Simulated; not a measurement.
**Pb: energies, forces and stress near the listed structure**

How do energy, forces, pressure and gap of Pb change under random distortions, further strains and shifts, distortions that keep the symmetry, other functionals? Each case is one self-consistent run.

The COD entry's cell or inner coordinates are ideal or old and differ from later refinements, so a difference from it is no clean test against experiment.

Method: DFT PBEsol, scalar-relativistic, plane waves, PAW.

1 further run of the same task is left out (set aside as unsound or not needed).

## 1. The structure to begin with

Symmetry: Fm-3m, No. 225, cubic system. Conventional cell: a = 4.940 Å, b = 4.940 Å, c = 4.940 Å, α = 90.00°, β = 90.00°, γ = 90.00°. Pb (site symmetry m-3m) is surrounded by 12 Pb at 3.49 Å.

Structure file:

```
Pb
1.0
     0.00000    2.46980    2.46980
     2.46980    0.00000    2.46980
     2.46980    2.46980    0.00000
Pb
1
Direct
  0.00000 0.00000 0.00000
```

The structure comes from the Crystallography Open Database.

## 2. Functional and cell changed: r2SCAN

The change: strain xx, yy, zz, yz, xz, xy = +3.2, +3.2, +3.2, +0.0, +0.0, +0.0 %.

input.yaml reads:

```yaml
crystal:
  lattice:
    - [0.0, 2.549648634, 2.549648634]
    - [2.549648634, 0.0, 2.549648634]
    - [2.549648634, 2.549648634, 0.0]
  atoms:
    - { symbol: Pb, position: [0.0, 0.0, 0.0] }
basis:
  ecutwfc: 500
kpoints:
  mp_grid: { grid: [14, 14, 14] }
hamiltonian:
  xc: r2scan
scf:
  occupations: { method: gaussian, width: 0.1 }
output:
  forces: true
  stress: true
  eigenvalues: true
```

Command:

```console
> dft run input.yaml --threads 1 --pin off --max-ram 1331MiB --backend cpu --events-out ev --progress --plain --runs-dir out
```

Standard output, cut to the lines that bear on the results:

```text
Warning: RAYON_NUM_THREADS=1 ignored (pool sized by the plan → 1); use --threads N
[...]
Pseudopotentials: kind: paw
Pseudopotential: Pb, paw, valence charge 14, recommended cutoff 500 eV (meta_gga), Pb.paw
Functional definition: r2SCAN
[...]
Crystal: 1 atoms, lattice volume = 33.149 Å³
Basis set: ecut = 500 eV, 869 PW (Γ), exchange–correlation on 108×108×108 points (64 copies of the dense FFT grid, shifted against one another)
Bands: 11, of which v1, the nominal top of the filled ones, is band 7 counted from 1 (6 counted from 0)
Symmetry: 48 space group operations
Space group: Fm-3m (ITA 225), of the structure as read, at distance tolerance 3.2e-5 Å
k-points: 104 of 2744
[...]
SCF iter   1: F=—  HF=-11920.847994 eV  |F-HF|=—  |Δ(HF+E_count)|=         —  Δρ=6.33e-3  dr2=9.60e-3  dr2_τ=3.97e-4  ethr=1.77e-3  ⟨swp⟩=5.7  Hψ=7724  notcnv=0
[...]
SCF iter   6: F=-11920.845234 eV  HF=-11920.845234 eV  |F-HF|=5.46e-11  |Δ(HF+E_count)|=  9.90e-10  Δρ=3.52e-7  dr2=1.35e-11  dr2_τ=1.55e-12  ethr=2.46e-11  ⟨swp⟩=3.6  Hψ=5151  notcnv=0
[...]
SCF converged after 6 iterations
Free energy (F): -11920.845234 eV
[...]
E sigma→0 (E₀):  -11920.844025 eV
Entropy (-TS):   -0.002417 eV (-2.417 meV/atom)
Fermi energy:    9.632321 eV
[...]
--- Forces (eV/Å), atoms counted from 1 ---
  atom   1  Pb    -0.00000000     0.00000000    -0.00000000
[...]
--- Stress (GPa, compression-positive) ---
       -2.313101      -0.000000       0.000000
       -0.000000      -2.313101       0.000000
       -0.000000       0.000000      -2.313101
  P = ⅓ Tr σ = -2.3131 GPa (-23.131 kbar)
--- Band table (eV; the first three rows and the last of 104) ---
  k-point 0: bands = ["-8.0823", "-8.0823", "-8.0823", "-7.9712", "-7.9712", "-2.0627", "16.6405", "16.6405", "16.6405", "19.9115", "20.7616"]
[...]
```

Wall time 9.7 s (1 thread of an x86-64 CPU, shared host); peak memory 0.43 GiB.

## 3. Random moves and strain, cell strained

The change: strain xx, yy, zz, yz, xz, xy = -2.8, +2.9, +0.5, +0.7, -0.5, +1.7 %.

input.yaml reads:

```yaml
crystal:
  lattice:
    - [0.030279748, 2.560886224, 2.500129144]
    - [2.389136332, 0.0605101, 2.469898792]
    - [2.443274348, 2.584793888, 0.006372084]
  atoms:
    - { symbol: Pb, position: [0.0, 0.0, 0.0] }
basis:
  ecutwfc: 420
kpoints:
  mp_grid: { grid: [14, 14, 14] }
hamiltonian:
  xc: pbesol
scf:
  occupations: { method: gaussian, width: 0.1 }
output:
  forces: true
  stress: true
  eigenvalues: true
  populations: true
```

Command:

```console
> dft run input.yaml --threads 1 --pin off --max-ram 1331MiB --backend cpu --events-out ev --progress --plain --runs-dir out
```

Standard output, cut to the lines that bear on the results:

```text
Warning: RAYON_NUM_THREADS=1 ignored (pool sized by the plan → 1); use --threads N
[...]
[... 1 set-up line as earlier in the session ...]
Pseudopotential: Pb, paw, valence charge 14, recommended cutoff 420 eV (normal), Pb.paw
Functional definition: PBEsol
[...]
Crystal: 1 atoms, lattice volume = 30.291 Å³
Basis set: ecut = 420 eV, 591 PW (Γ), exchange–correlation on 48×48×48 points (8 copies of the dense FFT grid, shifted against one another)
Bands: 11, of which v1, the nominal top of the filled ones, is band 7 counted from 1 (6 counted from 0)
Symmetry: 2 space group operations
Space group: P-1 (ITA 2), of the structure as read, at distance tolerance 3.1e-5 Å
k-points: 1376 of 2744
[...]
SCF iter   1: F=—  HF=-11754.944189 eV  |F-HF|=—  |Δ(HF+E_count)|=         —  Δρ=1.96e-3  dr2=8.60e-4  ethr=1.77e-3  ⟨swp⟩=5.7  Hψ=100663  notcnv=0
[...]
SCF iter   6: F=-11754.943385 eV  HF=-11754.943385 eV  |F-HF|=1.38e-9  |Δ(HF+E_count)|=   3.58e-9  Δρ=1.86e-6  dr2=1.42e-9  ethr=3.95e-10  ⟨swp⟩=4.2  Hψ=77426  notcnv=0
[...]
SCF converged after 6 iterations
Free energy (F): -11754.943385 eV
[...]
E sigma→0 (E₀):  -11754.942164 eV
Entropy (-TS):   -0.002442 eV (-2.442 meV/atom)
Fermi energy:    10.832113 eV
[...]
--- Forces (eV/Å), atoms counted from 1 ---
  atom   1  Pb     0.00000000     0.00000000     0.00000000
[...]
--- Stress (GPa, compression-positive) ---
        0.069229      -0.801105       0.152830
       -0.801105      -0.783738      -0.126709
        0.152830      -0.126709      -0.376671
  P = ⅓ Tr σ = -0.3637 GPa (-3.637 kbar)
--- Band table (eV; the first three rows and the last of 1376) ---
  k-point 0: bands = ["-6.2447", "-6.2116", "-6.1644", "-6.0883", "-6.0344", "-0.9697", "17.8384", "18.1273", "18.6374", "20.6712", "21.9648"]
[...]
--- Löwdin populations: 1 site ---
  site symbol       q [e]
     0     Pb     13.9608
  spilling = 0.002797 (of n_electrons = 14.000000)
```

Run time: 67 s. Hardware: 1 thread of an x86-64 CPU, shared host; peak memory 0.7 GiB.

Per atom:

```
atom  Löwdin electrons
 Pb1             13.96
```

## 4. A change within the space group

The change: strain xx, yy, zz, yz, xz, xy = -1.9, -1.9, -1.9, +0.0, +0.0, +0.0 %.

input.yaml reads:

```yaml
crystal:
  lattice:
    - [0.0, 2.424059304, 2.424059304]
    - [2.424059304, 0.0, 2.424059304]
    - [2.424059304, 2.424059304, 0.0]
  atoms:
    - { symbol: Pb, position: [0.0, 0.0, 0.0] }
basis:
  ecutwfc: 420
kpoints:
  mp_grid: { grid: [14, 14, 14] }
hamiltonian:
  xc: pbesol
scf:
  occupations: { method: gaussian, width: 0.1 }
output:
  forces: true
  stress: true
  eigenvalues: true
```

Command:

```console
> dft run input.yaml --threads 1 --pin off --max-ram 1331MiB --backend cpu --events-out ev --progress --plain --runs-dir out
```

Standard output, cut to the lines that bear on the results:

```text
Warning: RAYON_NUM_THREADS=1 ignored (pool sized by the plan → 1); use --threads N
[...]
[... 3 set-up lines as earlier in the session ...]
[...]
Crystal: 1 atoms, lattice volume = 28.488 Å³
Basis set: ecut = 420 eV, 537 PW (Γ), exchange–correlation on 48×48×48 points (8 copies of the dense FFT grid, shifted against one another)
Bands: 11, of which v1, the nominal top of the filled ones, is band 7 counted from 1 (6 counted from 0)
[... 1 set-up line as earlier in the session ...]
Space group: Fm-3m (ITA 225), of the structure as read, at distance tolerance 3.1e-5 Å
k-points: 104 of 2744
[...]
SCF iter   1: F=—  HF=-11754.936323 eV  |F-HF|=—  |Δ(HF+E_count)|=         —  Δρ=2.25e-3  dr2=9.70e-4  ethr=1.77e-3  ⟨swp⟩=5.7  Hψ=7623  notcnv=0
[...]
SCF iter   6: F=-11754.935524 eV  HF=-11754.935524 eV  |F-HF|=6.37e-10  |Δ(HF+E_count)|=   1.91e-8  Δρ=1.53e-6  dr2=5.00e-10  ethr=2.29e-10  ⟨swp⟩=3.9  Hψ=5491  notcnv=0
[...]
SCF converged after 6 iterations
Free energy (F): -11754.935524 eV
[...]
E sigma→0 (E₀):  -11754.934556 eV
Entropy (-TS):   -0.001936 eV (-1.936 meV/atom)
Fermi energy:    11.797037 eV
[...]
--- Forces (eV/Å), atoms counted from 1 ---
  atom   1  Pb    -0.00000000     0.00000000     0.00000000
[...]
--- Stress (GPa, compression-positive) ---
        2.911613       0.000000      -0.000000
        0.000000       2.911613      -0.000000
       -0.000000       0.000000       2.911613
  P = ⅓ Tr σ = 2.9116 GPa (29.116 kbar)
--- Band table (eV; the first three rows and the last of 104) ---
  k-point 0: bands = ["-5.3157", "-5.3157", "-5.3157", "-5.1441", "-5.1441", "-0.4625", "19.6539", "19.6539", "19.6539", "21.5112", "23.8576"]
[...]
```

Run time: 4 s. Hardware: 1 thread of an x86-64 CPU, shared host; peak memory 0.33 GiB.

## 5. Random moves and strain, cell strained

The change: strain xx, yy, zz, yz, xz, xy = -0.4, +0.0, -3.2, -1.8, -0.5, -0.1 %.

input.yaml reads:

```yaml
crystal:
  lattice:
    - [-0.014769404, 2.424627358, 2.346260604]
    - [2.447374216, -0.046086468, 2.377577668]
    - [2.459575028, 2.468145234, -0.05828728]
  atoms:
    - { symbol: Pb, position: [0.0, 0.0, 0.0] }
basis:
  ecutwfc: 420
kpoints:
  mp_grid: { grid: [14, 14, 14] }
hamiltonian:
  xc: pbesol
scf:
  occupations: { method: gaussian, width: 0.1 }
output:
  forces: true
  stress: true
  eigenvalues: true
  populations: true
```

Command:

```console
> dft run input.yaml --threads 1 --pin off --max-ram 1331MiB --backend cpu --events-out ev --progress --plain --runs-dir out
```

Standard output, cut to the lines that bear on the results:

```text
Warning: RAYON_NUM_THREADS=1 ignored (pool sized by the plan → 1); use --threads N
[...]
[... 3 set-up lines as earlier in the session ...]
[...]
Crystal: 1 atoms, lattice volume = 29.050 Å³
Basis set: ecut = 420 eV, 555 PW (Γ), exchange–correlation on 48×48×48 points (8 copies of the dense FFT grid, shifted against one another)
Bands: 11, of which v1, the nominal top of the filled ones, is band 7 counted from 1 (6 counted from 0)
[... 2 set-up lines as earlier in the session ...]
k-points: 1376 of 2744
[...]
SCF iter   1: F=—  HF=-11754.940184 eV  |F-HF|=—  |Δ(HF+E_count)|=         —  Δρ=2.12e-3  dr2=9.26e-4  ethr=1.77e-3  ⟨swp⟩=5.7  Hψ=101389  notcnv=0
[...]
SCF iter   6: F=-11754.939366 eV  HF=-11754.939366 eV  |F-HF|=1.36e-9  |Δ(HF+E_count)|=   3.06e-9  Δρ=1.93e-6  dr2=1.36e-9  ethr=2.39e-10  ⟨swp⟩=4.1  Hψ=76327  notcnv=0
[...]
SCF converged after 6 iterations
Free energy (F): -11754.939366 eV
[...]
E sigma→0 (E₀):  -11754.938197 eV
Entropy (-TS):   -0.002338 eV (-2.338 meV/atom)
Fermi energy:    11.483475 eV
[...]
--- Forces (eV/Å), atoms counted from 1 ---
  atom   1  Pb     0.00000000     0.00000000     0.00000000
[...]
--- Stress (GPa, compression-positive) ---
        1.529339      -0.108954       0.277349
       -0.108954       1.546191       0.941674
        0.277349       0.941674       2.227556
  P = ⅓ Tr σ = 1.7677 GPa (17.677 kbar)
--- Band table (eV; the first three rows and the last of 1376) ---
  k-point 0: bands = ["-5.6283", "-5.6250", "-5.5682", "-5.4591", "-5.4223", "-0.6288", "18.7162", "19.1371", "19.6381", "21.3221", "23.0452"]
[...]
--- Löwdin populations: 1 site ---
  site symbol       q [e]
     0     Pb     13.9577
  spilling = 0.003021 (of n_electrons = 14.000000)
```

It took 65 s on 1 thread of an x86-64 CPU, shared host; peak memory 0.69 GiB.

By site:

```csv
atom,Löwdin electrons
Pb1,13.96
```

## 6. Another functional, on a distorted cell: r2SCAN

What differs from the listed cell: strain xx, yy, zz, yz, xz, xy = -1.3, -1.3, -1.3, +0.0, +0.0, +0.0 %.

input.yaml reads:

```yaml
crystal:
  lattice:
    - [0.0, 2.437297432, 2.437297432]
    - [2.437297432, 0.0, 2.437297432]
    - [2.437297432, 2.437297432, 0.0]
  atoms:
    - { symbol: Pb, position: [0.0, 0.0, 0.0] }
basis:
  ecutwfc: 500
kpoints:
  mp_grid: { grid: [14, 14, 14] }
hamiltonian:
  xc: r2scan
scf:
  occupations: { method: gaussian, width: 0.1 }
output:
  forces: true
  stress: true
  eigenvalues: true
```

Command:

```console
> dft run input.yaml --threads 1 --pin off --max-ram 1331MiB --backend cpu --events-out ev --progress --plain --runs-dir out
```

Standard output, cut to the lines that bear on the results:

```text
Warning: RAYON_NUM_THREADS=1 ignored (pool sized by the plan → 1); use --threads N
[...]
[... 3 set-up lines as earlier in the session ...]
[...]
Crystal: 1 atoms, lattice volume = 28.957 Å³
Basis set: ecut = 500 eV, 725 PW (Γ), exchange–correlation on 108×108×108 points (64 copies of the dense FFT grid, shifted against one another)
Bands: 11, of which v1, the nominal top of the filled ones, is band 7 counted from 1 (6 counted from 0)
[... 2 set-up lines as earlier in the session ...]
k-points: 104 of 2744
[...]
SCF iter   1: F=—  HF=-11920.833710 eV  |F-HF|=—  |Δ(HF+E_count)|=         —  Δρ=6.74e-3  dr2=9.43e-3  dr2_τ=8.79e-4  ethr=1.77e-3  ⟨swp⟩=5.9  Hψ=7770  notcnv=0
[...]
SCF iter   6: F=-11920.835562 eV  HF=-11920.835562 eV  |F-HF|=2.35e-10  |Δ(HF+E_count)|=   3.27e-9  Δρ=5.98e-7  dr2=5.08e-11  dr2_τ=3.45e-12  ethr=3.01e-11  ⟨swp⟩=4.0  Hψ=5483  notcnv=0
[...]
SCF converged after 6 iterations
Free energy (F): -11920.835562 eV
[...]
E sigma→0 (E₀):  -11920.834519 eV
Entropy (-TS):   -0.002086 eV (-2.086 meV/atom)
Fermi energy:    11.674230 eV
[...]
--- Forces (eV/Å), atoms counted from 1 ---
  atom   1  Pb    -0.00000000     0.00000000     0.00000000
[...]
--- Stress (GPa, compression-positive) ---
        3.896996       0.000000      -0.000000
       -0.000000       3.896996       0.000000
       -0.000000       0.000000       3.896996
  P = ⅓ Tr σ = 3.8970 GPa (38.970 kbar)
--- Band table (eV; the first three rows and the last of 104) ---
  k-point 0: bands = ["-6.2090", "-6.2090", "-6.2090", "-6.0401", "-6.0401", "-1.0233", "19.7279", "19.7279", "19.7279", "21.9660", "24.5446"]
[...]
```

It took 9.1 s on 1 thread of an x86-64 CPU, shared host; peak memory 0.42 GiB.

(Part 1 of 2 ends here.)
